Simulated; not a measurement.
**(H2In-mu-F)2 (In₂H₄F₂): a few dozen steps of dynamics**

What does (H2In-mu-F)2 (In₂H₄F₂) do in its first 30 fs at constant energy, with the temperature set to 300 K?

The runs use an electronic-structure code, Gaussian basis; BLYP/def2-SVP.

2 further runs of the same task are left out: 1 for a known fault of the program, 1 set aside as unsound or not needed.

### Step 1. Structure used throughout

An earlier B3LYP-D4/def2-SVP relaxation fixed the geometry. In takes the def2 core potential; no spin-orbit term is included.

8 atoms, charge 0, spin multiplicity 1.

Atoms are counted from 1 here; the program's logs count them from 0.

Bond lengths: In1–H2 1.712 Å, In1–H3 1.712 Å, In1–F4 2.157 Å, In1–F8 2.157 Å, F4–In5 2.157 Å, In5–H6 1.712 Å, In5–H7 1.712 Å, In5–F8 2.157 Å. Angles: H2–In1–H3 141.8°, H2–In1–F4 105.0°, H2–In1–F8 105.0°, H3–In1–F4 104.9°, H3–In1–F8 104.9°, F4–In1–F8 75.9°, In1–F4–In5 104.1°, F4–In5–H6 104.9°, F4–In5–H7 105.0°, F4–In5–F8 75.9°, H6–In5–H7 141.8°, H6–In5–F8 104.9°, H7–In5–F8 105.0°, In1–F8–In5 104.1°.

### Step 2. The run

Contents of in.yaml:

```yaml
crystal:
  periodic: [false, false, false]
  atoms:
    - {symbol: In, position_ang: [0.094725, -1.051072, -1.333868]}
    - {symbol: H, position_ang: [0.977951, -0.296361, -2.591697]}
    - {symbol: H, position_ang: [-0.730652, -2.501867, -0.951509]}
    - {symbol: F, position_ang: [-1.120342, 0.517511, -0.486658]}
    - {symbol: In, position_ang: [-0.095090, 1.050614, 1.334219]}
    - {symbol: H, position_ang: [-0.980926, 0.279452, 2.580350]}
    - {symbol: H, position_ang: [0.725753, 2.508562, 0.970330]}
    - {symbol: F, position_ang: [1.128561, -0.506828, 0.478834]}
basis:
  gaussian: {orbitals: def2-SVP}
hamiltonian: {xc: {name: BLYP}}
md: {timestep: 1 fs, n_steps: 30, ensemble: nve, temperature: 300, initial_velocities: maxwell_boltzmann, seed: 984}
scf: {omitted_lower_state_checks: [starts]}
```

The run is started by

```console
$ dft run in.yaml --threads 2 --pin off --events-out ev --progress --plain --max-ram 4352MiB
```

The log of the run:

```text
Functional definition: BLYP
  name "BLYP"
  cite "Becke, Phys. Rev. A 38, 3098 (1988) doi:10.1103/PhysRevA.38.3098"
  cite "Lee, Yang & Parr, Phys. Rev. B 37, 785 (1988) doi:10.1103/PhysRevB.37.785"
  parameter beta = 0.0042
  parameter a = 0.04918
  parameter b = 0.132
  parameter c = 0.2533
  parameter d = 0.349
  exchange = b88_x(beta = beta)
  correlation = lyp_c(a = a, b = b, c = c, d = d)
these checks for a lower state are left out or cut short: starts
1160 factors; their error is unknown
mean field evaluation 1: about -15835.3181 eV, gradient 5.6e1 eV
mean field evaluation 2: about -15807.7002 eV, gradient 1.4e2 eV
mean field evaluation 4: about -15840.9111 eV, gradient 4.3e0 eV
mean field evaluation 8: about -15840.9519 eV, gradient 2.6e-2 eV
mean field evaluation 16: about -15840.9232 eV, gradient 7.3e-5 eV
mean field -15840.92321993 eV, -582.1431909692 hartree, gradient 7.3e-5 eV, S^2 0.000000; 0 other end points of the search recorded, 0 dependent functions left out
the calculation of the forces begins
reference -15840.92364142 eV, -582.1432064586 hartree; 32, 32 occupied and 68, 68 virtual orbitals, 1160 factors
md step     0: t =     0.00 fs  T =   300.0 K  F+E_penalty+E_count = -15840.92321993 eV  E_kin = 0.232668 eV  conserved = -15840.69055194 eV  (24 SCF iters)
these checks for a lower state are left out or cut short: starts, cluster_reference, orbital_swaps, neighbouring_geometries, increment
1160 factors; their error is unknown
mean field -15840.91900994 eV, -582.1430362547 hartree, gradient 2.7e-5 eV, S^2 0.000000; 0 other end points of the search recorded, 0 dependent functions left out
the calculation of the forces begins
reference -15840.91943057 eV, -582.1430517126 hartree; 32, 32 occupied and 68, 68 virtual orbitals, 1160 factors
md step     1: t =     1.00 fs  T =   294.7 K  F+E_penalty+E_count = -15840.91900994 eV  E_kin = 0.228547 eV  conserved = -15840.69046276 eV  (28 SCF iters)
these checks for a lower state are left out or cut short: starts, cluster_reference, orbital_swaps, neighbouring_geometries, increment
1160 factors; their error is unknown
mean field -15840.90535356 eV, -582.1425343920 hartree, gradient 1.2e-5 eV, S^2 0.000000; 0 other end points of the search recorded, 0 dependent functions left out
the calculation of the forces begins
reference -15840.90577326 eV, -582.1425498158 hartree; 32, 32 occupied and 68, 68 virtual orbitals, 1160 factors
md step     2: t =     2.00 fs  T =   277.4 K  F+E_penalty+E_count = -15840.90535356 eV  E_kin = 0.215172 eV  conserved = -15840.69018108 eV  (30 SCF iters)
[... from here on, the SCF cycles and remarks between the steps are left out ...]
md step     3: t =     3.00 fs  T =   253.6 K  F+E_penalty+E_count = -15840.88650872 eV  E_kin = 0.196645 eV  conserved = -15840.68986383 eV  (30 SCF iters)
md step     4: t =     4.00 fs  T =   229.2 K  F+E_penalty+E_count = -15840.86739560 eV  E_kin = 0.177753 eV  conserved = -15840.68964305 eV  (30 SCF iters)
md step     5: t =     5.00 fs  T =   208.9 K  F+E_penalty+E_count = -15840.85155047 eV  E_kin = 0.161982 eV  conserved = -15840.68956877 eV  (30 SCF iters)
md step     6: t =     6.00 fs  T =   194.3 K  F+E_penalty+E_count = -15840.84027430 eV  E_kin = 0.150656 eV  conserved = -15840.68961820 eV  (30 SCF iters)
md step     7: t =     7.00 fs  T =   184.6 K  F+E_penalty+E_count = -15840.83289351 eV  E_kin = 0.143153 eV  conserved = -15840.68974067 eV  (30 SCF iters)
md step     8: t =     8.00 fs  T =   177.4 K  F+E_penalty+E_count = -15840.82750886 eV  E_kin = 0.137615 eV  conserved = -15840.68989337 eV  (30 SCF iters)
md step     9: t =     9.00 fs  T =   169.8 K  F+E_penalty+E_count = -15840.82172283 eV  E_kin = 0.131684 eV  conserved = -15840.69003902 eV  (30 SCF iters)
md step    10: t =    10.00 fs  T =   158.8 K  F+E_penalty+E_count = -15840.81329804 eV  E_kin = 0.123167 eV  conserved = -15840.69013134 eV  (30 SCF iters)
md step    11: t =    11.00 fs  T =   142.9 K  F+E_penalty+E_count = -15840.80093893 eV  E_kin = 0.110829 eV  conserved = -15840.69010952 eV  (30 SCF iters)
md step    12: t =    12.00 fs  T =   122.9 K  F+E_penalty+E_count = -15840.78522129 eV  E_kin = 0.095292 eV  conserved = -15840.68992936 eV  (30 SCF iters)
md step    13: t =    13.00 fs  T =   102.6 K  F+E_penalty+E_count = -15840.76916823 eV  E_kin = 0.079543 eV  conserved = -15840.68962480 eV  (30 SCF iters)
md step    14: t =    14.00 fs  T =    88.0 K  F+E_penalty+E_count = -15840.75759655 eV  E_kin = 0.068254 eV  conserved = -15840.68934283 eV  (30 SCF iters)
md step    15: t =    15.00 fs  T =    84.5 K  F+E_penalty+E_count = -15840.75483355 eV  E_kin = 0.065559 eV  conserved = -15840.68927421 eV  (30 SCF iters)
md step    16: t =    16.00 fs  T =    93.3 K  F+E_penalty+E_count = -15840.76189168 eV  E_kin = 0.072392 eV  conserved = -15840.68949993 eV  (12 SCF iters)
md step    17: t =    17.00 fs  T =   110.2 K  F+E_penalty+E_count = -15840.77533326 eV  E_kin = 0.085437 eV  conserved = -15840.68989602 eV  (29 SCF iters)
md step    18: t =    18.00 fs  T =   127.5 K  F+E_penalty+E_count = -15840.78913456 eV  E_kin = 0.098916 eV  conserved = -15840.69021845 eV  (29 SCF iters)
md step    19: t =    19.00 fs  T =   139.3 K  F+E_penalty+E_count = -15840.79831183 eV  E_kin = 0.108022 eV  conserved = -15840.69028957 eV  (29 SCF iters)
md step    20: t =    20.00 fs  T =   143.8 K  F+E_penalty+E_count = -15840.80160203 eV  E_kin = 0.111488 eV  conserved = -15840.69011388 eV  (30 SCF iters)
md step    21: t =    21.00 fs  T =   143.9 K  F+E_penalty+E_count = -15840.80147729 eV  E_kin = 0.111635 eV  conserved = -15840.68984276 eV  (30 SCF iters)
md step    22: t =    22.00 fs  T =   144.8 K  F+E_penalty+E_count = -15840.80194627 eV  E_kin = 0.112299 eV  conserved = -15840.68964756 eV  (30 SCF iters)
md step    23: t =    23.00 fs  T =   150.0 K  F+E_penalty+E_count = -15840.80598031 eV  E_kin = 0.116369 eV  conserved = -15840.68961105 eV  (30 SCF iters)
md step    24: t =    24.00 fs  T =   160.5 K  F+E_penalty+E_count = -15840.81419051 eV  E_kin = 0.124482 eV  conserved = -15840.68970849 eV  (30 SCF iters)
md step    25: t =    25.00 fs  T =   174.4 K  F+E_penalty+E_count = -15840.82510508 eV  E_kin = 0.135241 eV  conserved = -15840.68986394 eV  (12 SCF iters)
md step    26: t =    26.00 fs  T =   188.6 K  F+E_penalty+E_count = -15840.83627051 eV  E_kin = 0.146256 eV  conserved = -15840.69001450 eV  (30 SCF iters)
md step    27: t =    27.00 fs  T =   200.0 K  F+E_penalty+E_count = -15840.84523168 eV  E_kin = 0.155097 eV  conserved = -15840.69013426 eV  (30 SCF iters)
md step    28: t =    28.00 fs  T =   206.1 K  F+E_penalty+E_count = -15840.85002007 eV  E_kin = 0.159807 eV  conserved = -15840.69021258 eV  (30 SCF iters)
md step    29: t =    29.00 fs  T =   205.2 K  F+E_penalty+E_count = -15840.84939115 eV  E_kin = 0.159162 eV  conserved = -15840.69022922 eV  (30 SCF iters)
these checks for a lower state are left out or cut short: starts, cluster_reference, orbital_swaps, neighbouring_geometries, increment
1160 factors; their error is unknown
mean field evaluation 224: about -15840.8706 eV, gradient 1.9e0 eV
mean field -15840.84316159 eV, -582.1402488791 hartree, gradient 1.2e-5 eV, S^2 0.000000; 0 other end points of the search recorded, 0 dependent functions left out
the calculation of the forces begins
reference -15840.84358418 eV, -582.1402644093 hartree; 32, 32 occupied and 68, 68 virtual orbitals, 1160 factors
these checks for a lower state are left out or cut short: starts
1160 factors; their error is unknown
mean field -15840.84316159 eV, -582.1402488791 hartree, gradient 1.2e-5 eV, S^2 0.000000; 0 other end points of the search recorded, 0 dependent functions left out
the calculation of the forces begins
reference -15840.84358418 eV, -582.1402644093 hartree; 32, 32 occupied and 68, 68 virtual orbitals, 1160 factors
md step    30: t =    30.00 fs  T =   197.3 K  F+E_penalty+E_count = -15840.84316159 eV  E_kin = 0.153009 eV  conserved = -15840.69015228 eV  (13 SCF iters)
Total energy: -15840.84358418 eV, -582.1402644093 hartree
Atom 0 at     0.092033    -1.038250    -1.312784 Å, force    -0.327594    -0.761009     0.159441 eV/Å
Atom 1 at     0.702555    -0.362857    -2.767345 Å, force     0.151019     0.104342    -0.050016 eV/Å
Atom 2 at    -0.523089    -2.598461    -0.699393 Å, force     0.094452     0.507925    -0.232679 eV/Å
Atom 3 at    -1.168331     0.586257    -0.558522 Å, force     0.272700    -0.210632     0.281211 eV/Å
Atom 4 at    -0.095505     1.028116     1.320696 Å, force    -0.184181     0.243387     0.292560 eV/Å
Atom 5 at    -1.037761     0.323987     2.628962 Å, force     0.174647     0.073089    -0.311758 eV/Å
Atom 6 at     0.795596     2.468770     0.936289 Å, force    -0.068764    -0.045628     0.032040 eV/Å
Atom 7 at     1.198234    -0.508698     0.500172 Å, force    -0.112278     0.088526    -0.170799 eV/Å
Dipole moment:     0.011997     0.006718     0.001327 e Å
Checks for a lower state left out: starts
```

It took 69 s on 2 threads of Arm Neoverse V1, shared host.

### Step 3. Frames and traces

One row in 2; energies are counted from the first frame:

| time (fs) | T (K) | potential (meV) | conserved (meV) | In1–H2 (Å) |
| --- | --- | --- | --- | --- |
| 0.0 | 300 | 0.0 | 0.00 | 1.712 |
| 2.0 | 277 | 17.9 | 0.37 | 1.756 |
| 4.0 | 229 | 55.8 | 0.91 | 1.788 |
| 6.0 | 194 | 82.9 | 0.93 | 1.796 |
| 8.0 | 177 | 95.7 | 0.66 | 1.778 |
| 10.0 | 159 | 109.9 | 0.42 | 1.738 |
| 12.0 | 123 | 138.0 | 0.62 | 1.692 |
| 14.0 | 88 | 165.6 | 1.21 | 1.660 |
| 16.0 | 93 | 161.3 | 1.05 | 1.658 |
| 18.0 | 128 | 134.1 | 0.33 | 1.687 |
| 20.0 | 144 | 121.6 | 0.44 | 1.731 |
| 22.0 | 145 | 121.3 | 0.90 | 1.771 |
| 24.0 | 161 | 109.0 | 0.84 | 1.791 |
| 26.0 | 189 | 86.9 | 0.54 | 1.786 |
| 28.0 | 206 | 73.2 | 0.34 | 1.756 |
| 30.0 | 197 | 80.1 | 0.40 | 1.716 |

Positions (Å) and forces (eV/Å) at 30.0 fs:

```xyz
8

In    0.092   -1.038   -1.313   -0.328   -0.761    0.159
H     0.703   -0.363   -2.767    0.151    0.104   -0.050
H    -0.523   -2.598   -0.699    0.094    0.508   -0.233
F    -1.168    0.586   -0.559    0.273   -0.211    0.281
In   -0.096    1.028    1.321   -0.184    0.243    0.293
H    -1.038    0.324    2.629    0.175    0.073   -0.312
H     0.796    2.469    0.936   -0.069   -0.046    0.032
F     1.198   -0.509    0.500   -0.112    0.089   -0.171
```

### Step 4. Outcome

| quantity | value |
| --- | --- |
| length | 30 steps of 1.0 fs |
| temperature, first and last frame | 300, 197 K |
| temperature, second half | mean 154 K, from 85 to 206 K |
| swing of the potential | 168 meV |
| largest change of the conserved energy | 1.28 meV |
| range of In1–H2 | 1.654 to 1.796 Å |

From 300 K at the start the temperature swings between 85 and 300 K: with 8 atoms it has no steady value yet; starting near a minimum, about half of the kinetic energy flows into the potential. The conserved energy moves by 1.28 meV, 0.8 % of the potential's swing, so the step is short enough for this stretch. In1–H2 swings most, by 0.14 Å; no bond breaks. A run of 30 fs gives no averages.
